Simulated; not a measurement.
# LiNO3: lattice vibrations and screening, part 3 of 4

This session takes LiNO3 and sets out to find the equilibrium cell, relax to small forces and stress, compute the phonons at Γ and, if it has a gap, its response to an electric field and read the electric field gradients at the nuclei.

DFT PBEsol, scalar-relativistic, plane waves, PAW. Earlier steps stand in the parts before.

**5. Zone-centre modes**

File input.yaml:

```yaml
crystal:
  lattice:
    - [2.3456847479, 1.3542817206, 4.9849349104]
    - [-2.3456847479, 1.3542817206, 4.9849349104]
    - [0.0, -2.7085634413, 4.9849349104]
  atoms:
    - { symbol: Li, position: [0.0, 0.0, 0.0] }
    - { symbol: Li, position: [0.5, 0.5, 0.5] }
    - { symbol: "N", position: [0.25, 0.25, 0.25] }
    - { symbol: "N", position: [0.75, 0.75, 0.75] }
    - { symbol: O, position: [0.5172289187, 0.9827710813, 0.25] }
    - { symbol: O, position: [0.25, 0.5172289187, 0.9827710813] }
    - { symbol: O, position: [0.9827710813, 0.25, 0.5172289187] }
    - { symbol: O, position: [0.4827710813, 0.0172289187, 0.75] }
    - { symbol: O, position: [0.75, 0.4827710813, 0.0172289187] }
    - { symbol: O, position: [0.0172289187, 0.75, 0.4827710813] }
basis:
  ecutwfc: 420
kpoints:
  mp_grid: { grid: [6, 6, 6] }
hamiltonian:
  xc: pbesol
scf:
  occupations: { method: fixed }
output:
  eigenvalues: true
phonons:
  method: dfpt
  dielectric: true
  rigid_motions: translations
  raman: true
  eigenvectors: true
```

Started as:

```bash
dft run input.yaml --threads 4 --pin off --max-ram 10240MiB --backend cpu --events-out ev --progress --plain --runs-dir out
```

The log of the run:

```text
Warning: RAYON_NUM_THREADS=4 ignored (pool sized by the plan → 4); use --threads N
Engine: dft, x86_64-unknown-linux-gnu
Pseudopotentials: kind: paw
Pseudopotential: Li, paw, valence charge 3, recommended cutoff 420 eV (normal), Li.paw
Pseudopotential: N, paw, valence charge 5, recommended cutoff 420 eV (normal), N.paw
Pseudopotential: O, paw, valence charge 6, recommended cutoff 420 eV (normal), O.paw
Functional definition: PBEsol
  exchange = pbesol_x
  correlation = pbesol_c
Crystal: 10 atoms, lattice volume = 95.014 Å³
Basis set: ecut = 420 eV, 1889 PW (Γ), exchange–correlation on 80×80×80 points (8 copies of the dense FFT grid, shifted against one another)
Bands: 36, of which v1, the nominal top of the filled ones, is band 26 counted from 1 (25 counted from 0)
Symmetry: 12 space group operations
k-points: 112 of 216 (irreducible under 1 space group operation, time reversal used)
Non-local potential: Li, projectors of the file, l = 0: 3, l = 1: 2, l = 2: 1
Non-local potential: N, projectors of the file, l = 0: 2, l = 1: 2, l = 2: 1
Non-local potential: O, projectors of the file, l = 0: 2, l = 1: 2, l = 2: 1
PAW form: soft (Blöchl's): semilocal exchange-correlation on the pseudo side does not see the compensation charge
PAW frozen core: N, regenerated for the run's functional, and the local potential with it (the file was generated under x = pbe(κ = 0.804, μ = 0.2195149727645171), c = pbe(β = 0.06672455060314922))
PAW frozen core: O, regenerated for the run's functional, and the local potential with it (the file was generated under x = pbe(κ = 0.804, μ = 0.2195149727645171), c = pbe(β = 0.06672455060314922))
PAW one-centre angular grid: Li, 110 points (default); XC on 64 Gauss nodes
PAW one-centre angular grid: N, 110 points (default); XC on 64 Gauss nodes
PAW one-centre angular grid: O, 110 points (default); XC on 64 Gauss nodes
Initial density: superposition of atomic densities (neutral atoms: chi_scale 0, normalization atom), corrected by the library's trained network
Initial wavefunctions: pseudopotential atomic-orbital guess
Functional: x = pbesol(κ = 0.804, μ = 0.12345679012345678), c = pbesol(β = 0.046)
SCF iter   1: F=—  HF=-4523.502647 eV  |F-HF|=—  |Δ(HF+E_count)|=         —  Δρ=1.05e-2  dr2=6.62e-2  ethr=1.77e-3  ⟨swp⟩=4.0  Hψ=15046  notcnv=0  defer=895
preconditioner: auto → Resta (q_TF=auto, 2.468 Å⁻¹)  ε∞=3.1  [insulator: Δε(μ)=3.074 eV  Ē_g=18.113 eV  n_scr=20 (ndim 8)  ℏωp=26.4 eV  f_vac=0.010  ε∞_Penn≈3.1]
SCF iter   2: F=—  HF=-4523.482307 eV  |F-HF|=—  |Δ(HF+E_count)|=   2.03e-2  Δρ=2.70e-3  dr2=4.60e-3  ethr=1.27e-4  ⟨swp⟩=2.6  Hψ=7157  notcnv=0  defer=896
SCF iter   3: F=—  HF=-4523.481741 eV  |F-HF|=—  |Δ(HF+E_count)|=   5.66e-4  Δρ=9.12e-4  dr2=5.64e-4  ethr=8.84e-6  ⟨swp⟩=2.0  Hψ=6393  notcnv=0  defer=896
SCF iter   4: F=—  HF=-4523.481828 eV  |F-HF|=—  |Δ(HF+E_count)|=   8.66e-5  Δρ=3.47e-4  dr2=4.94e-5  ethr=1.08e-6  ⟨swp⟩=2.1  Hψ=5876  notcnv=0  defer=886
SCF iter   5: F=—  HF=-4523.481877 eV  |F-HF|=—  |Δ(HF+E_count)|=   4.98e-5  Δρ=5.27e-5  dr2=1.67e-6  ethr=9.50e-8  ⟨swp⟩=2.7  Hψ=7087  notcnv=0  defer=437
SCF iter   6: F=—  HF=-4523.481881 eV  |F-HF|=—  |Δ(HF+E_count)|=   3.13e-6  Δρ=8.91e-6  dr2=6.24e-8  ethr=3.20e-9  ⟨swp⟩=2.0  Hψ=5989  notcnv=0  defer=387
SCF iter   7: F=—  HF=-4523.481881 eV  |F-HF|=—  |Δ(HF+E_count)|=   1.14e-7  Δρ=1.09e-6  dr2=8.78e-10  ethr=1.20e-10  ⟨swp⟩=2.0  Hψ=6321  notcnv=0  defer=388
SCF iter   8: F=-4523.481881 eV  HF=-4523.481881 eV  |F-HF|=1.18e-11  |Δ(HF+E_count)|=   2.09e-9  Δρ=2.52e-7  dr2=4.15e-11  ethr=1.00e-12  ⟨swp⟩=15.3  Hψ=25168  notcnv=0
SCF 1 converged in 8 iterations: F = -4523.481881 eV  dr2 = 4.15e-11
NSCF: frozen V_eff on 6 k-points
DFPT response loops at Γ: preconditioner auto → Resta (q_TF=auto, 2.468 Å⁻¹)  ε∞=4.4 (no band partly filled); β = 1.00, the filter's whole step (`scf.mixing.beta` (0.50) is not read by the response loops at its default; to damp them type it under 1.00, their step now; it binds the ground state too); Broyden in place of MSR1
── the response to a field inside a basis, on 6×6×6 k-points: an SCF that follows is theirs, and a resumed run solves both again ──
Bands: 27, of which v1, the nominal top of the filled ones, is band 26 counted from 1 (25 counted from 0)
k-points: 28 of 216
Initial density: handed on by an earlier stage of this run
Initial wavefunctions: pseudopotential atomic-orbital guess (no wavefunctions were taken with the density)
Eigensolver: Dense (28 Hₖ)
SCF iter   1: F=—  HF=-4523.451483 eV  |F-HF|=—  |Δ(HF+E_count)|=         —  Δρ=4.35e-4  dr2=3.87e-5  ethr=1.00e-1
preconditioner: auto → Resta (q_TF=auto, 2.468 Å⁻¹)  ε∞=5.6  [insulator: Δε(μ)=3.121 eV  Ē_g=12.285 eV  n_scr=20 (ndim 8)  ℏωp=26.4 eV  f_vac=0.008  ε∞_Penn≈5.6]
SCF iter   2: F=—  HF=-4523.451484 eV  |F-HF|=—  |Δ(HF+E_count)|=   1.26e-6  Δρ=1.94e-4  dr2=8.73e-6  ethr=7.44e-8
SCF iter   3: F=—  HF=-4523.451488 eV  |F-HF|=—  |Δ(HF+E_count)|=   3.76e-6  Δρ=5.46e-5  dr2=1.27e-6  ethr=1.68e-8
SCF iter   4: F=—  HF=-4523.451488 eV  |F-HF|=—  |Δ(HF+E_count)|=   6.82e-8  Δρ=1.53e-5  dr2=1.71e-7  ethr=2.43e-9
SCF iter   5: F=—  HF=-4523.451488 eV  |F-HF|=—  |Δ(HF+E_count)|=   1.44e-8  Δρ=3.28e-6  dr2=4.55e-9  ethr=3.30e-10
SCF iter   6: F=-4523.451488 eV  HF=-4523.451488 eV  |F-HF|=1.30e-10  |Δ(HF+E_count)|=   7.90e-9  Δρ=3.27e-7  dr2=6.92e-11  ethr=8.76e-12
SCF 1 converged in 6 iterations: F = -4523.451488 eV  dr2 = 6.92e-11
DFPT response loops at Γ: mixed as the last ones told, above
DFPT response loops at Γ: mixed as the last ones told, above
DFPT response loops at Γ: mixed as the last ones told, above
SCF converged after 8 iterations
Free energy (F): -4523.481881 eV
Harris-Foulkes:  -4523.481881 eV  (|F-HF|=1.18e-11)
Internal energy: -4523.481881 eV  (E = F + TS)
E sigma→0 (E₀):  -4523.481881 eV
Fermi energy:    2.861384 eV
--- Per-component energies (eV) ---
  E_band       = -445.592509
  E_kinetic    = 1353.017389
  E_local      = -3308.836848  (includes V_loc(G=0)·N_el)
  E_nonlocal   = 316.735382
  E_hartree    = 1100.158355
  E_xc         = -570.119178
  E_vxc        = -730.515161  (∫ρ·V_xc dr)
  E_paw        = -1198.402013  (= ΣΔE_a)
  E_vpaw       = -276.324818  (= ΣTr[D̂ρ^β])
  E_aug_tail   = 0.014737  (compensation charges beyond the density's cutoff)
  E_ewald      = -2216.317631
  E_core_change = 0.267925  (= ΣΔE_core)
  E_smearing   = -0.000000  (= −TS)
  E_closure    = -0.000000  (closes the sum)
  Σ components = -4523.481881   (vs F -4523.481881, Δ=0.00e0)
--- Band table (eV; the first three rows and the last of 112) ---
  k-point 0: bands = ["-39.5231", "-39.5194", "-22.9489", "-22.7085", "-17.2583", "-17.2583", "-17.1238", "-17.1238", "-7.1711", "-6.8990", "-5.6913", "-4.6786", "-4.6786", "-4.3136", "-4.3136", "-4.2721", "0.7214", "0.7214", "0.7639", "0.7639", "1.2653", "1.2653", "1.9295", "1.9696", "1.9696", "2.0996", "5.9910", "6.6937", "9.6312", "11.9790", "14.0826", "14.0826", "14.3798", "14.6927", "15.1007", "15.1007"]
  k-point 1: bands = ["-39.5229", "-39.5197", "-22.9265", "-22.7167", "-17.2774", "-17.2576", "-17.1560", "-17.1405", "-7.0428", "-6.7880", "-5.6181", "-4.6484", "-4.6261", "-4.5444", "-4.2953", "-4.1578", "0.5270", "0.5501", "0.6681", "0.7153", "1.1850", "1.2110", "1.7554", "1.8103", "2.2098", "2.3143", "6.0636", "6.6976", "9.9950", "12.2117", "13.4234", "13.8207", "14.0377", "14.6955", "15.2779", "15.3147"]
  k-point 2: bands = ["-39.5221", "-39.5203", "-22.8690", "-22.7459", "-17.3054", "-17.2490", "-17.2297", "-17.1807", "-6.7470", "-6.5800", "-5.3943", "-4.8314", "-4.5620", "-4.5063", "-4.2917", "-4.1971", "0.1711", "0.2382", "0.3700", "0.5796", "1.0207", "1.2224", "1.5399", "1.6077", "2.5602", "2.6601", "6.2540", "6.6459", "10.8460", "12.2199", "12.8431", "13.2210", "13.9805", "14.1187", "15.6660", "15.7469"]
  k-point 111: bands = ["-39.5213", "-39.5213", "-22.8301", "-22.8301", "-17.1924", "-17.1924", "-17.1924", "-17.1924", "-7.1805", "-7.1805", "-4.7840", "-4.7840", "-4.4813", "-4.4813", "-4.4813", "-4.4813", "0.8564", "0.8564", "0.8564", "0.8564", "1.4464", "1.4464", "1.4464", "1.4464", "1.9789", "1.9789", "6.0901", "6.0901", "11.0872", "11.0872", "14.1189", "14.1189", "14.1189", "14.1189", "15.0386", "15.0386"]
--- Phonons (Γ-DFPT): 7 representative perturbations + reference, on 112 of 216 k-points (Σ response iterations 25) ---
  k mesh reduced under 1 symmetry operation, with k and −k counted as one. Each operation leaves every solved perturbation unchanged. A smaller set is not considered because the run solves the response to a homogeneous field
  ASR residual: 1.556e-4 → 0.000e0 eV/Å²; symmetrization residual: 1.833e-5 eV/Å²
  ASR residual per site (eV/Å²): 3.85e-5 3.85e-5 1.02e-4 1.02e-4 1.56e-4 1.50e-4 1.50e-4 1.56e-4 1.50e-4 1.50e-4
  Γ frequencies (cm⁻¹): 0.00 0.00 0.00 128.64 128.64 154.21 154.21 163.66 210.65 228.76 237.35 237.35 245.91 288.91 288.91 295.93 295.93 333.73 724.33 724.33 725.68 725.68 814.68 816.43 1079.39 1081.02 1354.44 1354.44 1384.53 1384.53
  ε∞ (high-frequency dielectric tensor):
        2.972996     0.000000    -0.000000
        0.000000     2.972996     0.000000
        0.000000     0.000000     2.096318
  ε⁰ (static dielectric tensor: ions relaxed, cell fixed):
        7.923102    -0.000000    -0.000000
       -0.000000     7.923102     0.000000
       -0.000000     0.000000     6.194701
  ε⁰ − ε∞ (ionic part):
        4.950106    -0.000000    -0.000000
       -0.000000     4.950106     0.000000
       -0.000000     0.000000     4.098383
  softest optical mode at Γ: 128.64 cm⁻¹; the repairs (sum rule, projections) moved no ω² at Γ by more than (4.94 cm⁻¹)²
  Born effective charges Z* (e; rows j = field, columns β = displacement):
    site 0:
         1.30125    0.24487    0.00000
        -0.24487    1.30125    0.00000
        -0.00000    0.00000    1.08050
    site 1:
         1.30125   -0.24487   -0.00000
         0.24487    1.30125    0.00000
         0.00000    0.00000    1.08050
    site 2:
         2.86846   -0.00000   -0.00000
        -0.00000    2.86846    0.00000
         0.00000    0.00000    0.16430
    site 3:
         2.86846   -0.00000   -0.00000
        -0.00000    2.86846    0.00000
         0.00000    0.00000    0.16430
    site 4:
        -2.00021   -0.00000   -0.00000
        -0.00000   -0.77961   -0.10751
         0.00000   -0.06253   -0.41493
    site 5:
        -1.08476    0.52854    0.09311
         0.52854   -1.69506    0.05375
         0.05416    0.03127   -0.41493
    site 6:
        -1.08476   -0.52854   -0.09311
        -0.52854   -1.69506    0.05375
        -0.05416    0.03127   -0.41493
    site 7:
        -2.00021   -0.00000   -0.00000
        -0.00000   -0.77961   -0.10751
        -0.00000   -0.06253   -0.41493
    site 8:
        -1.08476    0.52854    0.09311
         0.52854   -1.69506    0.05375
         0.05416    0.03127   -0.41493
    site 9:
        -1.08476   -0.52854   -0.09311
        -0.52854   -1.69506    0.05375
        -0.05416    0.03127   -0.41493
  Z* charge neutrality: 1.021e-5 e pre-enforcement
  k-mesh period / interband length: 28.1 Å / 0.98 Å = 28.65 at k = (0.0000, -0.5000, -0.5000), direct gap 3.474 eV — 14 or more, which is no proof of convergence
  Raman tensors (in the event stream and the table raman_tensors.tsv): an entry may err by 8.3e-3 Å², one of the second-order susceptibility by 4.5e-20 pm/V (basis, points and sum rule); their sum over the sites missed zero by 1.776e-15 Å² ahead of its enforcement
  optical modes at Γ without the LO–TO term, one row a degenerate level:
      ω (cm⁻¹)  modes    IR ((D/Å)²/amu)  static Raman (Å⁴/amu)  depolarisation
        128.64      2             0.0000                 0.1779           0.750
        154.21      2             0.6295                 0.0000               —
        163.66      1             1.8993                 0.0000               —
        210.65      1             0.0000                 0.0000               —
        228.76      1             0.0000                 0.0000               —
        237.35      2             0.0000                35.4381           0.750
        245.91      1             6.6796                 0.0000               —
        288.91      2            20.5047                 0.0000               —
        295.93      2            10.6663                 0.0000               —
        333.73      1             0.0000                 0.0000               —
        724.33      2             0.0000                32.1140           0.750
        725.68      2             0.2851                 0.0000               —
        814.68      1             0.7957                 0.0000               —
        816.43      1             0.0000                 0.0000               —
       1079.39      1             0.0000                 0.0000               —
       1081.02      1             0.0000               230.6021           0.044
       1354.44      2            85.4110                 0.0000               —
       1384.53      2             0.0000                49.8678           0.750
  optical modes at Γ + LO–TO along q̂ = [1.0000, 0.0000, 0.0000]:
      ω (cm⁻¹)  modes    IR ((D/Å)²/amu)  static Raman (Å⁴/amu)  depolarisation
        128.64      2             0.0000                 0.1779           0.750
        154.21      1             0.3148                 0.0000               —
        156.65      1             0.0318                 0.0000               —
        163.66      1             1.8993                 0.0000               —
        210.65      1             0.0000                 0.0000               —
        228.76      1             0.0000                 0.0000               —
        237.35      2             0.0000                35.4381           0.750
        245.91      1             6.6796                 0.0000               —
        288.91      1            10.2524                 0.0000               —
        293.48      1             0.0044                 0.0000               —
        295.93      1             5.3332                 0.0000               —
        333.73      1             0.0000                 0.0000               —
        429.33      1            10.9168                 0.0000               —
        724.33      2             0.0000                32.1140           0.750
        725.68      1             0.1426                 0.0000               —
        726.44      1             0.1494                 0.0000               —
        814.68      1             0.7957                 0.0000               —
        816.43      1             0.0000                 0.0000               —
       1079.39      1             0.0000                 0.0000               —
       1081.02      1             0.0000               230.6021           0.044
       1354.44      1            42.7055                 0.0000               —
       1384.53      2             0.0000                49.8678           0.750
       1475.40      1            47.6459                 0.0000               —
  optical modes at Γ + LO–TO along q̂ = [0.0000, 1.0000, 0.0000]:
      ω (cm⁻¹)  modes    IR ((D/Å)²/amu)  static Raman (Å⁴/amu)  depolarisation
        128.64      2             0.0000                 0.1779           0.750
        154.21      1             0.3148                 0.0000               —
        156.65      1             0.0318                 0.0000               —
        163.66      1             1.8993                 0.0000               —
        210.65      1             0.0000                 0.0000               —
        228.76      1             0.0000                 0.0000               —
        237.35      2             0.0000                35.4381           0.750
        245.91      1             6.6796                 0.0000               —
        288.91      1            10.2524                 0.0000               —
        293.48      1             0.0044                 0.0000               —
        295.93      1             5.3332                 0.0000               —
        333.73      1             0.0000                 0.0000               —
        429.33      1            10.9168                 0.0000               —
        724.33      2             0.0000                32.1140           0.750
        725.68      1             0.1426                 0.0000               —
        726.44      1             0.1494                 0.0000               —
        814.68      1             0.7957                 0.0000               —
        816.43      1             0.0000                 0.0000               —
       1079.39      1             0.0000                 0.0000               —
       1081.02      1             0.0000               230.6021           0.044
       1354.44      1            42.7055                 0.0000               —
       1384.53      2             0.0000                49.8678           0.750
       1475.40      1            47.6459                 0.0000               —
  optical modes at Γ + LO–TO along q̂ = [0.0000, 0.0000, 1.0000]:
      ω (cm⁻¹)  modes    IR ((D/Å)²/amu)  static Raman (Å⁴/amu)  depolarisation
        128.64      2             0.0000                 0.1779           0.750
        154.21      2             0.6295                 0.0000               —
        180.23      1             0.1301                 0.0000               —
        210.65      1             0.0000                 0.0000               —
        228.76      1             0.0000                 0.0000               —
        237.35      2             0.0000                35.4381           0.750
        288.91      2            20.5047                 0.0000               —
        295.93      2            10.6663                 0.0000               —
        333.73      1             0.0000                 0.0000               —
        380.99      1             8.1512                 0.0000               —
        724.33      2             0.0000                32.1140           0.750
        725.68      2             0.2851                 0.0000               —
        816.43      1             0.0000                 0.0000               —
        820.80      1             1.0932                 0.0000               —
       1079.39      1             0.0000                 0.0000               —
       1081.02      1             0.0000               230.6021           0.044
       1354.44      2            85.4110                 0.0000               —
       1384.53      2             0.0000                49.8678           0.750
```

It took 6 min on 4 threads of Intel Xeon at 2.70GHz, shared host; peak memory 2 GiB.

The optical modes at Γ, the three translations left out and without the macroscopic field of LO modes (i: imaginary):

```csv
cm⁻¹,meV,modes,IR intensity ((D/Å)²/amu),Raman activity (Å⁴/amu)
129,15.9,2,0.00,0.2
154,19.1,2,0.63,0.0
164,20.3,1,1.90,0.0
211,26.1,1,0.00,0.0
229,28.4,1,0.00,0.0
237,29.4,2,0.00,35.4
246,30.5,1,6.68,0.0
289,35.8,2,20.50,0.0
296,36.7,2,10.67,0.0
334,41.4,1,0.00,0.0
724,89.8,2,0.00,32.1
726,90.0,2,0.29,0.0
815,101.0,1,0.80,0.0
816,101.2,1,0.00,0.0
1079,133.8,1,0.00,0.0
1081,134.0,1,0.00,230.6
1354,167.9,2,85.41,0.0
1385,171.7,2,0.00,49.9
```

Displacements in the lowest optical mode (129 cm⁻¹), eigenvector over the root of the mass, scaled so that the longest move is 1. It is one member of a degenerate level, so its direction within the level is arbitrary.

```csv
atom,x,y,z
Li1,0.00,0.00,0.00
Li2,0.00,0.00,0.00
N3,0.18,0.93,0.00
N4,-0.18,-0.93,0.00
O5,0.19,0.96,0.08
O6,0.17,0.97,-0.05
O7,0.20,0.98,-0.03
O8,-0.19,-0.96,-0.08
O9,-0.17,-0.97,0.05
O10,-0.20,-0.98,0.03
```

Displacements in the highest mode (1385 cm⁻¹), eigenvector over the root of the mass, scaled so that the longest move is 1. It is one member of a degenerate level, so its direction within the level is arbitrary.

```csv
atom,x,y,z
Li1,0.00,0.00,0.00
Li2,0.00,0.00,0.00
N3,-0.75,-0.66,0.00
N4,0.75,0.66,0.00
O5,0.35,0.06,0.00
O6,0.03,0.12,-0.01
O7,0.25,0.37,0.00
O8,-0.35,-0.06,0.00
O9,-0.03,-0.12,0.01
O10,-0.25,-0.37,0.00
```

Born effective charges (e), diagonal parts, one row a distinct site:

```csv
atom,Z*xx,Z*yy,Z*zz,mean
Li1,1.30,1.30,1.08,1.23
N3,2.87,2.87,0.16,1.97
O5,-2.00,-0.78,-0.41,-1.06
```

Each polar mode adds Δε = (4.92064×10⁷/V)·S/ν² along x (S its oscillator strength in e²/amu, ν in cm⁻¹, V = 95.01 Å³):

```csv
ν (cm⁻¹),S_xx,Δε
154.2,0.0136,0.30
288.9,0.4444,2.76
295.9,0.2312,1.37
725.7,0.0062,0.01
1354.4,1.8511,0.52
```

The sum is 4.95; with ε∞,xx = 2.97 that makes 7.92, and the run's static tensor has 7.92.

(Part 3 of 4 ends here.)
